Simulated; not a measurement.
# AlH9OSi3: trial inputs and their diagnosis

4 inputs were typed for AlH9OSi3. Each is run as it stands; the log then has to tell whether the result can be used.

Program: an electronic-structure code, Gaussian basis. Level of theory: the settings change from run to run. These are calculated values, not measurements.

## Step 1: The geometry

The geometry comes from an earlier relaxation with PBE0-D4 in a triple-zeta def2 set; it is a stationary point, not always the lowest conformer.

SMILES `[AlH2][SiH]([SiH3])O[SiH3]`, 14 atoms, charge 0, spin multiplicity 1.

Atoms are counted from 1 here; the program's logs count them from 0.

Bond lengths: Al1–Si2 2.458 Å, Al1–H6 1.590 Å, Al1–H7 1.588 Å, Si2–Si3 2.353 Å, Si2–O4 1.655 Å, Si2–H8 1.499 Å, Si3–H9 1.490 Å, Si3–H10 1.490 Å, Si3–H11 1.489 Å, O4–Si5 1.636 Å, Si5–H12 1.487 Å, Si5–H13 1.488 Å, Si5–H14 1.483 Å. Angles: Si2–Al1–H6 118.4°, Si2–Al1–H7 121.9°, H6–Al1–H7 119.7°, Al1–Si2–Si3 111.0°, Al1–Si2–O4 111.2°, Al1–Si2–H8 109.7°, Si3–Si2–O4 111.0°, Si3–Si2–H8 104.8°, O4–Si2–H8 108.8°, Si2–Si3–H9 108.2°, Si2–Si3–H10 111.1°, Si2–Si3–H11 112.4°, H9–Si3–H10 108.2°, H9–Si3–H11 108.7°, H10–Si3–H11 108.2°, Si2–O4–Si5 141.6°, O4–Si5–H12 110.4°, O4–Si5–H13 110.1° and more.

As a file:

```xyz
14

Al   -1.9754    2.1383    0.1738
Si   -0.5309    0.1837    0.5391
Si    1.7052    0.8370    0.8691
O    -0.6553   -0.8957   -0.7092
Si    0.0071   -2.2787   -1.2796
H    -2.0339    3.2572    1.3016
H    -2.8147    2.3235   -1.1618
H    -0.9220   -0.5033    1.8132
H     1.7532    1.7516    2.0441
H     2.2293    1.5738   -0.3147
H     2.6035   -0.3219    1.1295
H    -0.2614   -3.4057   -0.3477
H     1.4792   -2.1189   -1.4267
H    -0.5968   -2.5703   -2.6020
```

## Step 2: Input 1

The input, in.yaml:

```yaml
crystal:
  periodic: [false, false, false]
  atoms:
    - {symbol: Al, position_ang: [-1.975435, 2.138305, 0.173773]}
    - {symbol: Si, position_ang: [-0.530946, 0.183732, 0.539126]}
    - {symbol: Si, position_ang: [1.705198, 0.837005, 0.869073]}
    - {symbol: O, position_ang: [-0.655252, -0.895684, -0.709236]}
    - {symbol: Si, position_ang: [0.007127, -2.278674, -1.279641]}
    - {symbol: H, position_ang: [-2.033879, 3.257209, 1.301634]}
    - {symbol: H, position_ang: [-2.814684, 2.323465, -1.161816]}
    - {symbol: H, position_ang: [-0.921989, -0.503275, 1.813172]}
    - {symbol: H, position_ang: [1.753155, 1.751638, 2.044058]}
    - {symbol: H, position_ang: [2.229303, 1.573803, -0.314715]}
    - {symbol: H, position_ang: [2.603474, -0.321897, 1.129498]}
    - {symbol: H, position_ang: [-0.261400, -3.405716, -0.347677]}
    - {symbol: H, position_ang: [1.479199, -2.118899, -1.426651]}
    - {symbol: H, position_ang: [-0.596771, -2.570312, -2.601994]}
basis:
  gaussian: {orbitals: aug-cc-pVTZ}
hamiltonian: {xc: {name: r2SCANh}, dispersion: d3bjatm}
accuracy: high
scf: {lower_state_search: off}
output: {forces: true}
```

Started as:

```bash
$ dft run in.yaml --threads 4 --pin off --events-out ev --progress --plain --max-ram 10444MiB
```

The log of the run:

```text
Functional definition: r2SCANh
  name "r2SCANh"
  cite "Bursch, Neugebauer, Ehlert & Grimme, J. Chem. Phys. 156, 134105 (2022) doi:10.1063/5.0086040"
  cite "Furness, Kaplan, Ning, Perdew & Sun, J. Phys. Chem. Lett. 11, 8208 (2020) doi:10.1021/acs.jpclett.0c02405"
  cite "Furness, Kaplan, Ning, Perdew & Sun, J. Phys. Chem. Lett. 11, 9248 (2020) doi:10.1021/acs.jpclett.0c03077"
  parent r2scan
  parameter a = 0.1
  parameter k0 = 0.174
  parameter k1 = 0.065
  parameter a1 = 4.9479
  exchange = (1 - a)*r2scan_x(k0 = k0, k1 = k1, a1 = a1) + a*exact_x
  correlation = r2scan_c
these checks for a lower state are left out or cut short: stability, starts, cluster_reference, orbital_swaps, neighbouring_geometries, increment
7036 factors; integrals over basis functions are off by at most 3.4e-9 eV
Error: with its mean field the run needs 10.51 GiB of memory, and 10.19 GiB are given
refused for memory
```

Wall time 26 s (4 threads of Intel Xeon 6975P-C, shared host); peak memory 5.6 GiB.

**Diagnosis.** It says: «with its mean field the run needs 10.51 GiB of memory, and 10.19 GiB are given» The job doesn't fit into the memory allowed. It asks for 10.51 GiB, and 10.19 GiB are there. Remedy: raise the memory limit.

## Step 3: Input 2

The input, in.yaml:

```yaml
crystal:
  periodic: [false, false, false]
  atoms:
    - {symbol: Al, position_ang: [-1.975435, 2.138305, 0.173773]}
    - {symbol: Si, position_ang: [-0.530946, 0.183732, 0.539126]}
    - {symbol: Si, position_ang: [1.705198, 0.837005, 0.869073]}
    - {symbol: O, position_ang: [-0.655252, -0.895684, -0.709236]}
    - {symbol: Si, position_ang: [0.007127, -2.278674, -1.279641]}
    - {symbol: H, position_ang: [-2.033879, 3.257209, 1.301634]}
    - {symbol: H, position_ang: [-2.814684, 2.323465, -1.161816]}
    - {symbol: H, position_ang: [-0.921989, -0.503275, 1.813172]}
    - {symbol: H, position_ang: [1.753155, 1.751638, 2.044058]}
    - {symbol: H, position_ang: [2.229303, 1.573803, -0.314715]}
    - {symbol: H, position_ang: [2.603474, -0.321897, 1.129498]}
    - {symbol: H, position_ang: [-0.261400, -3.405716, -0.347677]}
    - {symbol: H, position_ang: [-0.546771, -2.570312, -2.601994]}
    - {symbol: H, position_ang: [-0.596771, -2.570312, -2.601994]}
basis:
  gaussian: {orbitals: pcseg-2}
hamiltonian: {xc: {name: LC-wPBE}}
scf: {lower_state_search: full}
output: {forces: true}
```

Same command.

The log of the run, shortened:

```text
Functional definition: LC-wPBE
  name "LC-wPBE"
  cite "Vydrov & Scuseria, J. Chem. Phys. 125, 234109 (2006) doi:10.1063/1.2409292"
  cite "Heyd & Scuseria, J. Chem. Phys. 120, 7274 (2004) doi:10.1063/1.1668634"
  cite "Ernzerhof & Perdew, J. Chem. Phys. 109, 3313 (1998) doi:10.1063/1.476928"
  cite "Perdew, Burke & Ernzerhof, Phys. Rev. Lett. 77, 3865 (1996) doi:10.1103/PhysRevLett.77.3865"
  parent pbe
[...]
1656 factors; their error is unknown
541 factors; integrals over basis functions are off by at most 7.5e-5 eV
[...]
a density is far from that of the atoms, so the factors are made again for it
1797 factors; integrals over basis functions are off by at most 1.0e-3 eV
542 factors; integrals over basis functions are off by at most 7.5e-5 eV
[...]
Atom 4 at     0.007127    -2.278674    -1.279641 Å, force     6.883666     1.909066     4.139370 eV/Å
Atom 5 at    -2.033879     3.257209     1.301634 Å, force    -0.011312    -0.082457    -0.094754 eV/Å
Atom 6 at    -2.814684     2.323465    -1.161816 Å, force     0.052149    -0.018463     0.100871 eV/Å
Atom 7 at    -0.921989    -0.503275     1.813172 Å, force     0.011453     0.040451    -0.118733 eV/Å
Atom 8 at     1.753155     1.751638     2.044058 Å, force    -0.030507    -0.051827    -0.074682 eV/Å
Atom 9 at     2.229303     1.573803    -0.314715 Å, force    -0.059429    -0.034267     0.101024 eV/Å
Atom 10 at     2.603474    -0.321897     1.129498 Å, force    -0.095109     0.112034     0.000307 eV/Å
Atom 11 at    -0.261400    -3.405716    -0.347677 Å, force    -1.760997    -0.405600    -0.392821 eV/Å
Atom 12 at    -0.546771    -2.570312    -2.601994 Å, force  5735.831625    -0.606676    -0.775559 eV/Å
Atom 13 at    -0.596771    -2.570312    -2.601994 Å, force -5739.505107    -0.553081    -2.679952 eV/Å
Dipole moment:    -0.545605    -0.147042    -0.229577 e Å
```

Run time: 7 s. Hardware: 4 threads of Intel Xeon 6975P-C, shared host; peak memory 0.9 GiB.

**Diagnosis.** It ended without an error, which proves nothing about the input. One atom was put on top of another. The shortest distance is 0.05 Å (H13–H14), against 1.48 Å in the relaxed molecule. Its energy is no property of the relaxed molecule. Cure: restore the atom's position.

## Step 4: Input 3

The input, in.yaml:

```yaml
crystal:
  periodic: [false, false, false]
  atoms:
    - {symbol: Al, position_ang: [-1.975435, 2.138305, 0.173773]}
    - {symbol: Si, position_ang: [-0.530946, 0.183732, 0.539126]}
    - {symbol: Si, position_ang: [1.705198, 0.837005, 0.869073]}
    - {symbol: O, position_ang: [-0.655252, -0.895684, -0.709236]}
    - {symbol: Si, position_ang: [0.007127, -2.278674, -1.279641]}
    - {symbol: H, position_ang: [-2.033879, 3.257209, 1.301634]}
    - {symbol: H, position_ang: [-2.814684, 2.323465, -1.161816]}
    - {symbol: H, position_ang: [-0.921989, -0.503275, 1.813172]}
    - {symbol: H, position_ang: [1.753155, 1.751638, 2.044058]}
    - {symbol: H, position_ang: [2.229303, 1.573803, -0.314715]}
    - {symbol: H, position_ang: [2.603474, -0.321897, 1.129498]}
    - {symbol: H, position_ang: [-0.261400, -3.405716, -0.347677]}
    - {symbol: H, position_ang: [1.479199, -2.118899, -1.426651]}
    - {symbol: H, position_ang: [-0.596771, -2.570312, -2.601994]}
basis:
  gaussian: {orbitals: def2-SVPD}
magnetization: {spin_polarized: true, initial_magnetization: 0}
hamiltonian: {xc: {name: M06-2X}, dispersion: d3bj}
output: {forces: true}
```

Same command.

The log of the run:

```text
Error: YAML parse error: error: line 21 column 19: hamiltonian.xc: no functional is named "M06-2X"; the names, which are not case-sensitive, are SVWN5, SPW92, PBE, PBE0, PBEsol, revPBE, revPBE0, RPBE, rPW86-PBE, HSE06, wPBEh, LC-wPBE, HISS, HF, BLYP, B3LYP, B3LYP5, BHLYP, CAM-B3LYP, r2SCAN, r2SCANh, r2SCAN0, r2SCAN50, B97, wB97, wB97X, wB97X-V, B97M-V, wB97M-V, B2PLYP, B2GP-PLYP, PBE0-DH, PBE-QIDH
  --> <input>:21:19
   |
19 |   gaussian: {orbitals: def2-SVPD}
20 | magnetization: {spin_polarized: true, initial_magnetization: 0}
21 | hamiltonian: {xc: {name: M06-2X}, dispersion: d3bj}
   |                   ^ hamiltonian.xc: no functional is named "M06-2X"; the names, which are not case-sensitive, are SVWN5, SPW92, PBE, PBE0, PBEsol, revPBE, revPBE0, RPBE, rPW86-PBE, HSE06, wPBEh, LC-wPBE, HISS, HF, BLYP, B3LYP, B3LYP5, BHLYP, CAM-B3LYP, r2SCAN, r2SCANh, r2SCAN0, r2SCAN50, B97, wB97, wB97X, wB97X-V, B97M-V, wB97M-V, B2PLYP, B2GP-PLYP, PBE0-DH, PBE-QIDH
22 | output: {forces: true}
   |
```

Wall time 0.05 s (4 threads of Intel Xeon 6975P-C, shared host).

**Diagnosis.** The program refused the input. The method's name isn't one that the program takes here. To mend it, name a functional that the program knows.

## Step 5: Input 4

The input, in.yaml:

```yaml
crystal:
  periodic: [false, false, false]
  atoms:
    - {symbol: Al, position_ang: [-2.061374, 2.064049, 0.221269]}
    - {symbol: Si, position_ang: [-0.586739, 0.176867, 0.512701]}
    - {symbol: Si, position_ang: [1.958984, 0.821024, 1.027132]}
    - {symbol: O, position_ang: [-0.849011, -0.977616, -0.686366]}
    - {symbol: Si, position_ang: [0.120316, -2.370910, -1.163461]}
    - {symbol: H, position_ang: [-2.051531, 3.182801, 1.422503]}
    - {symbol: H, position_ang: [-2.881821, 2.398507, -1.254657]}
    - {symbol: H, position_ang: [-0.961761, -0.577326, 1.906971]}
    - {symbol: H, position_ang: [1.785444, 1.769947, 1.937726]}
    - {symbol: H, position_ang: [2.196967, 1.508270, -0.333579]}
    - {symbol: H, position_ang: [2.564748, -0.213905, 0.885853]}
    - {symbol: H, position_ang: [-0.139901, -3.357090, -0.402433]}
    - {symbol: H, position_ang: [1.324168, -2.172657, -1.429272]}
    - {symbol: H, position_ang: [-0.612112, -2.529622, -2.675858]}
basis:
  gaussian: {orbitals: cc-pVDZ, nuclear_model: gaussian}
hamiltonian: {xc: {name: B3LYP}, dispersion: d3bj}
relax: {f_tol: 0.001, max_steps: 3}
```

Launched as before.

The log of the run:

```text
Functional definition: B3LYP
  name "B3LYP"
  cite "Stephens, Devlin, Chabalowski & Frisch, J. Phys. Chem. 98, 11623 (1994) doi:10.1021/j100096a001"
  cite "Becke, Phys. Rev. A 38, 3098 (1988) doi:10.1103/PhysRevA.38.3098"
  cite "Lee, Yang & Parr, Phys. Rev. B 37, 785 (1988) doi:10.1103/PhysRevB.37.785"
  cite "Vosko, Wilk & Nusair, Can. J. Phys. 58, 1200 (1980) doi:10.1139/p80-159"
  parameter a0 = 0.2
  parameter ax = 0.72
  parameter ac = 0.81
  exchange = (1 - a0 - ax)*slater_x + ax*b88_x + a0*exact_x
  correlation = (1 - ac)*vwn_rpa_c + ac*lyp_c
1425 factors; integrals over basis functions are off by at most 4.2e-4 eV
mean field evaluation 1: about -32417.1329 eV, gradient 5.1e1 eV
mean field evaluation 2: about -32393.2274 eV, gradient 1.2e2 eV
mean field evaluation 4: about -32422.1605 eV, gradient 4.5e0 eV
mean field evaluation 8: about -32422.2702 eV, gradient 6.0e-2 eV
mean field -32422.27023705 eV, -1191.4964546074 hartree, gradient 2.0e-5 eV, S^2 0.000000; 0 other end points of the search recorded, 0 dependent functions left out
the calculation of the forces begins
reference -32422.27061764 eV, -1191.4964685939 hartree; 36, 36 occupied and 95, 95 virtual orbitals, 1425 factors
relax step   1: F+E_penalty+E_count = -32422.91658957 eV  Δ(F+E_penalty+E_count) = +0.000e0 eV  max|allowed force component| = 8.393e0 eV/Å  Δτ_max = 0.0000 Å  (25 SCF iters, accepted)
these checks for a lower state are left out or cut short: starts, cluster_reference, orbital_swaps, neighbouring_geometries, increment
1425 factors; integrals over basis functions are off by at most 4.9e-4 eV
mean field evaluation 16: about -32425.0607 eV, gradient 1.2e1 eV
mean field -32425.63717716 eV, -1191.6201873744 hartree, gradient 1.5e-5 eV, S^2 0.000000; 0 other end points of the search recorded, 0 dependent functions left out
the calculation of the forces begins
reference -32425.63755914 eV, -1191.6202014117 hartree; 36, 36 occupied and 95, 95 virtual orbitals, 1425 factors
relax step   2: F+E_penalty+E_count = -32426.27737391 eV  Δ(F+E_penalty+E_count) = -3.361e0 eV  max|allowed force component| = 3.267e0 eV/Å  Δτ_max = 0.1901 Å  (28 SCF iters, accepted)
these checks for a lower state are left out or cut short: starts, cluster_reference, orbital_swaps, neighbouring_geometries, increment
1425 factors; integrals over basis functions are off by at most 5.5e-4 eV
mean field -32426.44386542 eV, -1191.6498326213 hartree, gradient 2.1e-5 eV, S^2 0.000000; 0 other end points of the search recorded, 0 dependent functions left out
the calculation of the forces begins
reference -32426.44424829 eV, -1191.6498466913 hartree; 36, 36 occupied and 95, 95 virtual orbitals, 1425 factors
relax step   3: F+E_penalty+E_count = -32427.09082394 eV  Δ(F+E_penalty+E_count) = -8.135e-1 eV  max|allowed force component| = 1.037e0 eV/Å  Δτ_max = 0.1948 Å  (28 SCF iters, accepted)
Error: geometry relaxation did not converge after 3 steps: max|allowed force component| = 1.04e0 eV/Å (threshold 1.0e-3). Raise `relax.max_steps` over both its present limit and 3, loosen `relax.f_tol`, or start from a geometry closer to equilibrium. Where this run's directory can be resumed (`checkpoint.write`), a resume goes on for up to `relax.max_steps` more
```

It took 6 s on 4 threads of Intel Xeon 6975P-C, shared host; peak memory 0.39 GiB.

What is wrong: It stopped unconverged. The relaxation is allowed too few steps for its threshold. The start was also shaken off the relaxed geometry, so there is far to go. Cure: raise relax.max_steps.

## Step 6: How the tries ended

| input | level | ended | cause | time |
| --- | --- | --- | --- | --- |
| 1 | r2SCANh/aug-cc-pVTZ | refused | the job doesn't fit into the memory allowed | 26 s |
| 2 | LC-wPBE/pcseg-2 | converged | one atom was put on top of another | 7 s |
| 3 | M06-2X/def2-SVPD | refused | the method's name isn't one that the program takes here | 0.05 s |
| 4 | B3LYP/cc-pVDZ | not converged | the relaxation is allowed too few steps for its threshold | 6 s |

**Reading.** 2 refused, 1 converged, 1 not converged. The dangerous case is the input that converges on a wrong geometry, charge, spin, basis or grid: often only a look at the input shows it.
